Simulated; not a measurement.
# LiPb: single points about a listed cell

How do energy, forces, pressure and gap of LiPb change under random distortions, further strains and shifts, distortions that keep the symmetry, other functionals? Each case is one self-consistent run.

Method: DFT PBEsol, scalar-relativistic, plane waves, PAW.

1 further run of the same task is left out (set aside as unsound or not needed).

## (1) The structure to begin with

The structure is trigonal, space group R-3m (No. 166). The conventional cell has a = 4.987 Å, b = 4.987 Å, c = 6.188 Å, α = 90.00°, β = 90.00°, γ = 120.00°. Li (site symmetry -3m) is surrounded by 8 Pb at 3.06 to 3.09 Å. Pb (site symmetry -3m) has 8 Li at 3.06 to 3.09 Å as nearest neighbours.

As a file:

```
Li Pb
1.0
     2.49350    1.43962    2.06267
    -2.49350    1.43962    2.06267
     0.00000   -2.87925    2.06267
Li Pb
1 1
Direct
  0.50000 0.50000 0.50000
  0.00000 0.00000 0.00000
```

The structure comes from the Crystallography Open Database.

## (2) A distortion that keeps the symmetry

What differs from the listed cell: strain xx, yy, zz, yz, xz, xy = +1.8, +1.8, -1.2, +0.0, +0.0, +0.0 %.

Input file input.yaml:

```yaml
crystal:
  lattice:
    - [2.5389069241, 1.465838596, 2.0383511207]
    - [-2.5389069241, 1.465838596, 2.0383511207]
    - [0.0, -2.9316771922, 2.0383511207]
  atoms:
    - { symbol: Li, position: [0.5, 0.5, 0.5] }
    - { symbol: Pb, position: [0.0, 0.0, 0.0] }
basis:
  ecutwfc: 420
kpoints:
  mp_grid: { grid: [12, 12, 12] }
hamiltonian:
  xc: pbesol
scf:
  occupations: { method: gaussian, width: 0.1 }
output:
  forces: true
  stress: true
  eigenvalues: true
  populations: true
```

What it wrote, shortened:

```text
Warning: RAYON_NUM_THREADS=1 ignored (pool sized by the plan → 1); use --threads N
[...]
Pseudopotentials: kind: paw
Pseudopotential: Li, paw, valence charge 3, recommended cutoff 420 eV (normal), Li.paw
Pseudopotential: Pb, paw, valence charge 14, recommended cutoff 420 eV (normal), Pb.paw
Functional definition: PBEsol
[...]
Crystal: 2 atoms, lattice volume = 45.516 Å³
Basis set: ecut = 420 eV, 895 PW (Γ), exchange–correlation on 48×48×48 points (8 copies of the dense FFT grid, shifted against one another)
Bands: 13, of which v1, the nominal top of the filled ones, is band 9 counted from 1 (8 counted from 0)
Symmetry: 12 space group operations
Space group: R-3m (ITA 166), of the structure as read, at distance tolerance 3.6e-5 Å
k-points: 189 of 1728
[...]
SCF iter   1: F=—  HF=-11958.510744 eV  |F-HF|=—  |Δ(HF+E_count)|=         —  Δρ=1.99e-3  dr2=1.04e-3  ethr=1.77e-3  ⟨swp⟩=6.0  Hψ=14015  notcnv=0
[...]
SCF iter   7: F=-11958.509217 eV  HF=-11958.509218 eV  |F-HF|=2.10e-8  |Δ(HF+E_count)|=   1.11e-7  Δρ=4.43e-6  dr2=2.07e-8  ethr=5.88e-10  ⟨swp⟩=6.4  Hψ=10480  notcnv=0
[...]
SCF converged after 7 iterations
Free energy (F): -11958.509217 eV
[...]
E sigma→0 (E₀):  -11958.507005 eV
Entropy (-TS):   -0.004425 eV (-2.213 meV/atom)
Fermi energy:    7.815267 eV
[...]
--- Forces (eV/Å), atoms counted from 1 ---
  atom   1  Li     0.00000000     0.00000000     0.00000000
  atom   2  Pb    -0.00000000    -0.00000000    -0.00000000
[...]
--- Stress (GPa, compression-positive) ---
       -1.733408       0.000000       0.000000
        0.000000      -1.733408      -0.000000
        0.000000      -0.000000      -1.107125
  P = ⅓ Tr σ = -1.5246 GPa (-15.246 kbar)
--- Band table (eV; the first three rows and the last of 189) ---
  k-point 0: bands = ["-38.2399", "-9.0070", "-9.0070", "-8.7836", "-8.7807", "-8.7807", "-2.5701", "9.9566", "10.0778", "10.0778", "12.9965", "14.1630", "14.1630"]
[...]
--- Löwdin populations: 2 sites ---
  site symbol       q [e]
     0     Li      2.3412
     1     Pb     14.5715
  spilling = 0.005135 (of n_electrons = 17.000000)
```

Run time: 9.8 s. Hardware: 1 thread of an x86-64 CPU, shared host; peak memory 0.43 GiB.

Site by site:

| atom | Löwdin electrons |
| --- | --- |
| Li1 | 2.34 |
| Pb2 | 14.57 |

## (3) A distortion that keeps the symmetry

Against the listed cell: strain xx, yy, zz, yz, xz, xy = -1.9, -1.9, +4.1, +0.0, +0.0, +0.0 %.

Changes to input.yaml since step 2:

```diff
@@ -2,5 +2,5 @@
   lattice:
-    - [2.5389069241, 1.465838596, 2.0383511207]
-    - [-2.5389069241, 1.465838596, 2.0383511207]
-    - [0.0, -2.9316771922, 2.0383511207]
+    - [2.4455253384, 1.4119247124, 2.1467444292]
+    - [-2.4455253384, 1.4119247124, 2.1467444292]
+    - [0.0, -2.8238494249, 2.1467444292]
   atoms:
```

What it wrote, shortened:

```text
Warning: RAYON_NUM_THREADS=1 ignored (pool sized by the plan → 1); use --threads N
[...]
Pseudopotentials: kind: paw
Pseudopotential: Li, paw, valence charge 3, recommended cutoff 420 eV (normal), Li.paw
Pseudopotential: Pb, paw, valence charge 14, recommended cutoff 420 eV (normal), Pb.paw
Functional definition: PBEsol
[...]
Crystal: 2 atoms, lattice volume = 44.475 Å³
Basis set: ecut = 420 eV, 859 PW (Γ), exchange–correlation on 48×48×48 points (8 copies of the dense FFT grid, shifted against one another)
Bands: 13, of which v1, the nominal top of the filled ones, is band 9 counted from 1 (8 counted from 0)
Symmetry: 12 space group operations
Space group: R-3m (ITA 166), of the structure as read, at distance tolerance 3.5e-5 Å
k-points: 189 of 1728
[...]
SCF iter   1: F=—  HF=-11958.504253 eV  |F-HF|=—  |Δ(HF+E_count)|=         —  Δρ=2.06e-3  dr2=1.13e-3  ethr=1.77e-3  ⟨swp⟩=5.9  Hψ=14079  notcnv=0
[...]
SCF converged after 7 iterations
Free energy (F): -11958.502648 eV
[...]
E sigma→0 (E₀):  -11958.500409 eV
Entropy (-TS):   -0.004479 eV (-2.240 meV/atom)
Fermi energy:    8.065307 eV
[...]
--- Forces (eV/Å), atoms counted from 1 ---
  atom   1  Li     0.00000000    -0.00000000    -0.00000000
  atom   2  Pb    -0.00000000    -0.00000000     0.00000000
[...]
--- Stress (GPa, compression-positive) ---
       -0.042081       0.000000       0.000000
        0.000000      -0.042081       0.000000
        0.000000       0.000000      -2.103150
  P = ⅓ Tr σ = -0.7291 GPa (-7.291 kbar)
--- Band table (eV; the first three rows and the last of 189) ---
  k-point 0: bands = ["-37.9528", "-8.7721", "-8.7721", "-8.5366", "-8.5366", "-8.5262", "-2.4204", "10.1820", "10.1820", "10.6808", "13.4856", "14.5180", "14.5180"]
[...]
--- Löwdin populations: 2 sites ---
  site symbol       q [e]
     0     Li      2.3371
     1     Pb     14.5744
  spilling = 0.005206 (of n_electrons = 17.000000)
```

Run time: 10 s. Hardware: 1 thread of an x86-64 CPU, shared host; peak memory 0.43 GiB.

By site:

| atom | Löwdin electrons |
| --- | --- |
| Li1 | 2.34 |
| Pb2 | 14.57 |

## (4) A distortion that keeps the symmetry

Against the listed cell: strain xx, yy, zz, yz, xz, xy = +6.9, +6.9, +0.9, +0.0, +0.0, +0.0 %.

Input file input.yaml:

```yaml
crystal:
  lattice:
    - [2.6649284284, 1.5385971455, 2.0807183625]
    - [-2.6649284284, 1.5385971455, 2.0807183625]
    - [0.0, -3.0771942911, 2.0807183625]
  atoms:
    - { symbol: Li, position: [0.5, 0.5, 0.5] }
    - { symbol: Pb, position: [0.0, 0.0, 0.0] }
basis:
  ecutwfc: 420
kpoints:
  mp_grid: { grid: [12, 12, 12] }
hamiltonian:
  xc: pbesol
scf:
  occupations: { method: gaussian, width: 0.1 }
output:
  forces: true
  stress: true
  eigenvalues: true
```

What it wrote, shortened:

```text
Warning: RAYON_NUM_THREADS=1 ignored (pool sized by the plan → 1); use --threads N
[...]
Pseudopotentials: kind: paw
Pseudopotential: Li, paw, valence charge 3, recommended cutoff 420 eV (normal), Li.paw
Pseudopotential: Pb, paw, valence charge 14, recommended cutoff 420 eV (normal), Pb.paw
Functional definition: PBEsol
[...]
Crystal: 2 atoms, lattice volume = 51.189 Å³
Basis set: ecut = 420 eV, 1003 PW (Γ), exchange–correlation on 50×50×50 points (8 copies of the dense FFT grid, shifted against one another)
Bands: 13, of which v1, the nominal top of the filled ones, is band 9 counted from 1 (8 counted from 0)
Symmetry: 12 space group operations
Space group: R-3m (ITA 166), of the structure as read, at distance tolerance 3.7e-5 Å
k-points: 189 of 1728
[...]
SCF iter   1: F=—  HF=-11958.399536 eV  |F-HF|=—  |Δ(HF+E_count)|=         —  Δρ=1.67e-3  dr2=8.77e-4  ethr=1.77e-3  ⟨swp⟩=5.9  Hψ=13810  notcnv=0
[...]
SCF iter   7: F=-11958.398177 eV  HF=-11958.398177 eV  |F-HF|=2.09e-8  |Δ(HF+E_count)|=   1.16e-7  Δρ=4.16e-6  dr2=2.11e-8  ethr=5.88e-10  ⟨swp⟩=6.4  Hψ=10467  notcnv=0
[...]
SCF converged after 7 iterations
Free energy (F): -11958.398177 eV
[...]
E sigma→0 (E₀):  -11958.395420 eV
Entropy (-TS):   -0.005514 eV (-2.757 meV/atom)
Fermi energy:    6.532843 eV
[...]
--- Forces (eV/Å), atoms counted from 1 ---
  atom   1  Li     0.00000000    -0.00000000    -0.00000000
  atom   2  Pb     0.00000000     0.00000000     0.00000000
[...]
--- Stress (GPa, compression-positive) ---
       -4.524692       0.000000       0.000000
        0.000000      -4.524692      -0.000000
        0.000000      -0.000000      -3.388016
  P = ⅓ Tr σ = -4.1458 GPa (-41.458 kbar)
--- Band table (eV; the first three rows and the last of 189) ---
  k-point 0: bands = ["-39.5896", "-10.1792", "-10.1792", "-10.0315", "-10.0271", "-10.0271", "-3.2923", "8.4369", "8.7451", "8.7451", "10.7877", "12.6093", "12.6093"]
[...]
```

Run time: 13 s. Hardware: 1 thread of an x86-64 CPU, shared host; peak memory 0.45 GiB.

## (5) Functional and cell changed: LDA

Against the listed cell: strain xx, yy, zz, yz, xz, xy = -1.5, -1.5, +7.5, +0.0, +0.0, +0.0 %.

Input file input.yaml:

```yaml
crystal:
  lattice:
    - [2.4557736246, 1.4178415632, 2.2171021029]
    - [-2.4557736246, 1.4178415632, 2.2171021029]
    - [0.0, -2.8356831265, 2.2171021029]
  atoms:
    - { symbol: Li, position: [0.5, 0.5, 0.5] }
    - { symbol: Pb, position: [0.0, 0.0, 0.0] }
basis:
  ecutwfc: 420
kpoints:
  mp_grid: { grid: [12, 12, 12] }
hamiltonian:
  xc: lda
scf:
  occupations: { method: gaussian, width: 0.1 }
output:
  forces: true
  stress: true
  eigenvalues: true
```

What it wrote, shortened:

```text
Warning: RAYON_NUM_THREADS=1 ignored (pool sized by the plan → 1); use --threads N
[...]
Pseudopotentials: kind: paw
Pseudopotential: Li, paw, valence charge 3, recommended cutoff 420 eV (normal), Li.paw
Pseudopotential: Pb, paw, valence charge 14, recommended cutoff 420 eV (normal), Pb.paw
Functional definition: SPW92
[...]
Crystal: 2 atoms, lattice volume = 46.318 Å³
Basis set: ecut = 420 eV, 877 PW (Γ)
Bands: 13, of which v1, the nominal top of the filled ones, is band 9 counted from 1 (8 counted from 0)
Symmetry: 12 space group operations
Space group: R-3m (ITA 166), of the structure as read, at distance tolerance 3.6e-5 Å
k-points: 189 of 1728
[...]
SCF iter   1: F=—  HF=-11804.570389 eV  |F-HF|=—  |Δ(HF+E_count)|=         —  Δρ=5.10e-3  dr2=6.07e-3  ethr=1.77e-3  ⟨swp⟩=5.7  Hψ=13522  notcnv=0
[...]
SCF iter   6: F=-11804.564637 eV  HF=-11804.564637 eV  |F-HF|=2.18e-11  |Δ(HF+E_count)|=   3.65e-8  Δρ=2.15e-6  dr2=1.34e-9  ethr=3.15e-10  ⟨swp⟩=4.8  Hψ=11633  notcnv=0
[...]
SCF converged after 6 iterations
Free energy (F): -11804.564637 eV
[...]
E sigma→0 (E₀):  -11804.562224 eV
Entropy (-TS):   -0.004826 eV (-2.413 meV/atom)
Fermi energy:    7.390613 eV
[...]
--- Forces (eV/Å), atoms counted from 1 ---
  atom   1  Li     0.00000000    -0.00000000     0.00000000
  atom   2  Pb    -0.00000000     0.00000000     0.00000000
[...]
--- Stress (GPa, compression-positive) ---
       -2.541798       0.000000       0.000000
        0.000000      -2.541798       0.000000
        0.000000       0.000000      -4.862230
  P = ⅓ Tr σ = -3.3153 GPa (-33.153 kbar)
--- Band table (eV; the first three rows and the last of 189) ---
  k-point 0: bands = ["-38.2655", "-9.3373", "-9.3373", "-9.1343", "-9.1343", "-9.1241", "-2.8841", "9.4198", "9.4198", "10.0984", "12.5258", "13.9069", "13.9069"]
[...]
```

Wall time 8.4 s (1 thread of an x86-64 CPU, shared host); peak memory 0.44 GiB.

## (6) A change within the space group

Against the listed cell: strain xx, yy, zz, yz, xz, xy = +5.5, +5.5, -3.5, +0.0, +0.0, +0.0 %.

Input file input.yaml:

```yaml
crystal:
  lattice:
    - [2.6295955294, 1.5181976867, 1.9896102286]
    - [-2.6295955294, 1.5181976867, 1.9896102286]
    - [0.0, -3.0363953735, 1.9896102286]
  atoms:
    - { symbol: Li, position: [0.5, 0.5, 0.5] }
    - { symbol: Pb, position: [0.0, 0.0, 0.0] }
basis:
  ecutwfc: 420
kpoints:
  mp_grid: { grid: [12, 12, 12] }
hamiltonian:
  xc: pbesol
scf:
  occupations: { method: gaussian, width: 0.1 }
output:
  forces: true
  stress: true
  eigenvalues: true
```

What it wrote, shortened:

```text
Warning: RAYON_NUM_THREADS=1 ignored (pool sized by the plan → 1); use --threads N
[...]
Pseudopotentials: kind: paw
Pseudopotential: Li, paw, valence charge 3, recommended cutoff 420 eV (normal), Li.paw
Pseudopotential: Pb, paw, valence charge 14, recommended cutoff 420 eV (normal), Pb.paw
Functional definition: PBEsol
[...]
Crystal: 2 atoms, lattice volume = 47.658 Å³
Basis set: ecut = 420 eV, 925 PW (Γ), exchange–correlation on 50×50×50 points (8 copies of the dense FFT grid, shifted against one another)
Bands: 13, of which v1, the nominal top of the filled ones, is band 9 counted from 1 (8 counted from 0)
Symmetry: 12 space group operations
Space group: R-3m (ITA 166), of the structure as read, at distance tolerance 3.6e-5 Å
k-points: 189 of 1728
[...]
SCF iter   1: F=—  HF=-11958.464419 eV  |F-HF|=—  |Δ(HF+E_count)|=         —  Δρ=1.91e-3  dr2=1.02e-3  ethr=1.77e-3  ⟨swp⟩=5.9  Hψ=13918  notcnv=0
[...]
SCF iter   7: F=-11958.462928 eV  HF=-11958.462928 eV  |F-HF|=1.08e-8  |Δ(HF+E_count)|=   6.77e-8  Δρ=3.27e-6  dr2=1.13e-8  ethr=5.88e-10  ⟨swp⟩=4.6  Hψ=7698  notcnv=0
[...]
SCF converged after 7 iterations
Free energy (F): -11958.462928 eV
[...]
E sigma→0 (E₀):  -11958.460593 eV
Entropy (-TS):   -0.004671 eV (-2.335 meV/atom)
Fermi energy:    7.280171 eV
[...]
--- Forces (eV/Å), atoms counted from 1 ---
  atom   1  Li     0.00000000     0.00000000     0.00000000
  atom   2  Pb     0.00000000     0.00000000     0.00000000
[...]
--- Stress (GPa, compression-positive) ---
       -3.470299       0.000000       0.000000
        0.000000      -3.470299      -0.000000
        0.000000      -0.000000      -0.965830
  P = ⅓ Tr σ = -2.6355 GPa (-26.355 kbar)
--- Band table (eV; the first three rows and the last of 189) ---
  k-point 0: bands = ["-38.7704", "-9.4857", "-9.4857", "-9.3037", "-9.2921", "-9.2921", "-2.8617", "9.1239", "9.6746", "9.6746", "12.1146", "13.5579", "13.5579"]
[...]
```

Run time: 10 s. Hardware: 1 thread of an x86-64 CPU, shared host; peak memory 0.42 GiB.

## (7) A distortion of lower symmetry

What differs from the listed cell: strain xx, yy, zz, yz, xz, xy = -1.9, +3.4, -2.6, -3.5, +6.0, +4.7 %; atoms moved by 0.03 Å root mean square, at most 0.03 Å.

Input file input.yaml:

```yaml
crystal:
  lattice:
    - [2.6360948642, 1.5341465589, 2.1094421086]
    - [-2.2542576326, 1.3015029824, 1.8102220746]
    - [-0.0105566315, -3.0500022078, 2.10943772]
  atoms:
    - { symbol: Li, position: [0.50601564, 0.5, 0.49398436] }
    - { symbol: Pb, position: [-0.00601564, 0.0, 0.00601564] }
basis:
  ecutwfc: 420
kpoints:
  mp_grid: { grid: [10, 12, 10] }
hamiltonian:
  xc: pbesol
scf:
  occupations: { method: gaussian, width: 0.1 }
output:
  forces: true
  stress: true
  eigenvalues: true
```

What it wrote, shortened:

```text
Warning: crystal.lattice misses the space group found at crystal.symmetry.tolerance 1.0e-5 in a digit that the deck types, which is why this is a warning: making the lattice exact moves one of its numbers by a whole unit of that number's last typed decimal, or more. The operation that it [...]
Warning: RAYON_NUM_THREADS=1 ignored (pool sized by the plan → 1); use --threads N
[...]
Pseudopotentials: kind: paw
Pseudopotential: Li, paw, valence charge 3, recommended cutoff 420 eV (normal), Li.paw
Pseudopotential: Pb, paw, valence charge 14, recommended cutoff 420 eV (normal), Pb.paw
Functional definition: PBEsol
[...]
Crystal: 2 atoms, lattice volume = 43.590 Å³
Basis set: ecut = 420 eV, 845 PW (Γ), exchange–correlation on 50×48×50 points (8 copies of the dense FFT grid, shifted against one another)
Bands: 13, of which v1, the nominal top of the filled ones, is band 9 counted from 1 (8 counted from 0)
Symmetry: 2 space group operations
Space group: C2 (ITA 5), of the structure as read, at distance tolerance 3.5e-5 Å
k-points: 337 of 1200 (time reversal used)
[...]
SCF iter   1: F=—  HF=-11958.462272 eV  |F-HF|=—  |Δ(HF+E_count)|=         —  Δρ=2.06e-3  dr2=1.13e-3  ethr=1.77e-3  ⟨swp⟩=5.9  Hψ=25231  notcnv=0
[...]
SCF iter   7: F=-11958.460638 eV  HF=-11958.460639 eV  |F-HF|=2.29e-8  |Δ(HF+E_count)|=   6.56e-8  Δρ=5.35e-6  dr2=2.33e-8  ethr=5.88e-10  ⟨swp⟩=6.5  Hψ=18861  notcnv=0
[...]
SCF converged after 7 iterations
Free energy (F): -11958.460638 eV
[...]
E sigma→0 (E₀):  -11958.458890 eV
Entropy (-TS):   -0.003498 eV (-1.749 meV/atom)
Fermi energy:    8.284059 eV
[...]
--- Forces (eV/Å), atoms counted from 1 ---
  atom   1  Li    -0.04855440    -0.08409867     0.00000001
  atom   2  Pb     0.04848468     0.08397791    -0.00000001
[...]
--- Stress (GPa, compression-positive) ---
        1.341503      -1.689793      -2.325260
       -1.689793      -0.609701       1.342490
       -2.325260       1.342490       0.974282
  P = ⅓ Tr σ = 0.5687 GPa (5.687 kbar)
--- Band table (eV; the first three rows and the last of 337) ---
  k-point 0: bands = ["-37.7018", "-8.7675", "-8.4974", "-8.3467", "-8.2743", "-8.2732", "-2.3908", "9.3895", "9.5330", "12.7421", "13.2509", "13.8090", "17.3120"]
[...]
```

Wall time 28 s (1 thread of an x86-64 CPU, shared host); peak memory 0.55 GiB.

Sizes of the forces (eV/Å): Li1 0.10, Pb2 0.10.

## (8) Random moves and strain, cell strained

Against the listed cell: strain xx, yy, zz, yz, xz, xy = -4.1, -3.1, -3.5, -0.3, +2.0, +0.2 %; atoms moved by 0.06 Å root mean square, at most 0.06 Å.

Input file input.yaml:

```yaml
crystal:
  lattice:
    - [2.4352698523, 1.3930162705, 2.0346532018]
    - [-2.3472636922, 1.3834910994, 1.9349131905]
    - [0.0357540399, -2.796989683, 1.9990786532]
  atoms:
    - { symbol: Li, position: [0.4966721224, 0.4834457353, 0.4992002106] }
    - { symbol: Pb, position: [0.0033278776, 0.0165542647, 0.0007997894] }
basis:
  ecutwfc: 420
kpoints:
  mp_grid: { grid: [10, 12, 10] }
hamiltonian:
  xc: pbesol
scf:
  occupations: { method: gaussian, width: 0.1 }
output:
  forces: true
  stress: true
  eigenvalues: true
```

What it wrote, shortened:

```text
Warning: RAYON_NUM_THREADS=1 ignored (pool sized by the plan → 1); use --threads N
[...]
Pseudopotentials: kind: paw
Pseudopotential: Li, paw, valence charge 3, recommended cutoff 420 eV (normal), Li.paw
Pseudopotential: Pb, paw, valence charge 14, recommended cutoff 420 eV (normal), Pb.paw
Functional definition: PBEsol
[...]
Crystal: 2 atoms, lattice volume = 39.805 Å³
Basis set: ecut = 420 eV, 763 PW (Γ), exchange–correlation on 48×48×48 points (8 copies of the dense FFT grid, shifted against one another)
Bands: 13, of which v1, the nominal top of the filled ones, is band 9 counted from 1 (8 counted from 0)
Symmetry: 1 space group operations
Space group: P1 (ITA 1), of the structure as read, at distance tolerance 3.4e-5 Å
k-points: 604 of 1200 (time reversal used)
[...]
SCF iter   1: F=—  HF=-11958.483968 eV  |F-HF|=—  |Δ(HF+E_count)|=         —  Δρ=2.45e-3  dr2=1.47e-3  ethr=1.77e-3  ⟨swp⟩=6.0  Hψ=45807  notcnv=0
[...]
SCF iter   7: F=-11958.482092 eV  HF=-11958.482092 eV  |F-HF|=2.93e-8  |Δ(HF+E_count)|=   8.74e-8  Δρ=6.21e-6  dr2=3.07e-8  ethr=5.88e-10  ⟨swp⟩=6.6  Hψ=34738  notcnv=0
[...]
SCF converged after 7 iterations
Free energy (F): -11958.482092 eV
[...]
E sigma→0 (E₀):  -11958.480491 eV
Entropy (-TS):   -0.003201 eV (-1.601 meV/atom)
Fermi energy:    9.480973 eV
[...]
--- Forces (eV/Å), atoms counted from 1 ---
  atom   1  Li    -0.12071083     0.08848695     0.15040416
  atom   2  Pb     0.12067993    -0.08845824    -0.15035177
[...]
--- Stress (GPa, compression-positive) ---
        3.974613       0.192498      -0.484597
        0.192498       3.807177       0.065262
       -0.484597       0.065262       3.484212
  P = ⅓ Tr σ = 3.7553 GPa (37.553 kbar)
--- Band table (eV; the first three rows and the last of 604) ---
  k-point 0: bands = ["-36.5548", "-7.5985", "-7.5359", "-7.2250", "-7.2160", "-7.2122", "-1.6697", "11.4238", "11.6744", "12.3755", "15.6351", "15.9846", "16.5954"]
[...]
```

Wall time 35 s (1 thread of an x86-64 CPU, shared host); peak memory 0.66 GiB.

## (9) Results

```
step                                    case  energy (meV/atom)  pressure (GPa)  largest force (eV/Å)  gap on the mesh (eV)
   2    a distortion that keeps the symmetry               +0.0            -1.5                  0.00                  0.00
   3    a distortion that keeps the symmetry               +3.3            -0.7                  0.00                  0.00
   4    a distortion that keeps the symmetry              +55.8            -4.1                  0.00                  0.00
   5        functional and cell changed: LDA                n/a            -3.3                  0.00                  0.00
   6         a change within the space group              +23.2            -2.6                  0.00                  0.00
   7          a distortion of lower symmetry             +24.1*             0.6                  0.10                  0.00
   8  random moves and strain, cell strained             +13.3*             3.8                  0.21                  0.00
```

Energies are counted from step 2, with the smearing taken to zero; a star marks another k mesh, which can shift energies by itself, so starred rows don't rank against the others. Other atoms or functionals have another zero of energy (n/a). A gap of 0.00 means none on the mesh at this level.

What this shows: Among the distorted cells of the listed formula and level the largest force, 0.21 eV/Å, comes in step 8, shared by 2 atoms. The pressure is 3.8 GPa in the smallest cell and -4.1 GPa in the largest; between them shape and moved atoms count too. The distorted cells of the listed formula and level show no gap on the mesh. The runs treat Pb without spin-orbit coupling.
